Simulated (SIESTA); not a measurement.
Runs of SIESTA 5.4.2 on Cu3O2. Symmetry: I4/mmm, No. 139, tetragonal system. Conventional cell: a = 4.046 Å, b = 4.046 Å, c = 7.347 Å, α = 90.00°, β = 90.00°, γ = 90.00°. Cu (site symmetry 4/mmm) has 4 O at 2.02 Å as nearest neighbours. Cu (site symmetry -4m2) is surrounded by 2 O at 1.84 Å. O (site symmetry mmm) is surrounded by 4 Cu at 1.84 to 2.02 Å. The cell comes from a database or a generator and needn't be the stable form of this composition.

| task | level | U | cell | k mesh | hubbard projector method | U from the first cycle | broadening (eV) | window from (eV) | window to (eV) | gap on the mesh (eV) | pressure (GPa) |
| --- | --- | --- | --- | --- | --- | --- | --- | --- | --- | --- | --- |
| band structure | PBEsol | - | as given | 9 × 9 × 9 | - | - | - | - | - | none | -4.9 |
| density of states | PBEsol | - | as given | 7 × 7 × 7 | 1 | yes | 0.1 eV | -25 eV | 5 eV | none | -4.9 |
| single point | PBEsol | - | as given | 9 × 9 × 9 | - | - | - | - | - | none | -4.9 |
| single point | PBEsol | - | atoms moved at random, drawn with an rms of 0.05 Å | 9 × 9 × 9 | - | - | - | - | - | none | -4.1 |
| density of states | PBEsol+U | Cu d U = 4 eV | as given | 7 × 7 × 7 | 1 | yes | 0.1 eV | -25 eV | 5 eV | none | -4.0 |
| density of states | PBEsol+U | Cu d U = 2 eV | as given | 7 × 7 × 7 | 1 | yes | 0.1 eV | -25 eV | 5 eV | none | -4.5 |
| density of states | PBEsol+U | Cu d U = 6 eV | as given | 7 × 7 × 7 | 1 | yes | 0.1 eV | -25 eV | 5 eV | none | (a) |

Alike in all rows: potentials or basis PseudoDojo 0.4 standard (PBEsol files), DZP (energy shift 0.003 Ry; two zetas on semicore shells); no spin polarisation; smearing fermi-dirac 0.05 eV; grid cutoff 800 Ry; energy shift 0.003 Ry.

Task: Fill in the values left out.

Result: (a) -3.4.

Caveats: short orbitals over semicore shells can move pressures by several GPa; the basis of atomic orbitals isn't converged, which shifts pressures, moduli and gaps; an odd number of electrons without spin polarisation forces a metal; a magnetic or distorted state may lie lower; the run has no spin polarisation; semilocal functionals often make such compounds metallic where correlation or magnetic order opens a gap, which also shifts bond lengths (some runs); U without spin polarisation on a metal has little footing (some runs).

A gap of «none» marks a metal or a gap under the smearing width.

Run times: 7 timed runs behind this (inputs of 5 atoms) took 63 s to 3.5 min of wall time each (median 1.8 min), on one thread of Arm Neoverse V1 or Arm Neoverse V2. For example: PBEsol band structure, 1.7 min; PBEsol single point (2 runs), 1.7 to 1.8 min each. Launch command of the longest: `siesta Cu3O2.fdf > Cu3O2.out 2>&1`. This isn't a like-for-like benchmark. The hosts were shared with other jobs.
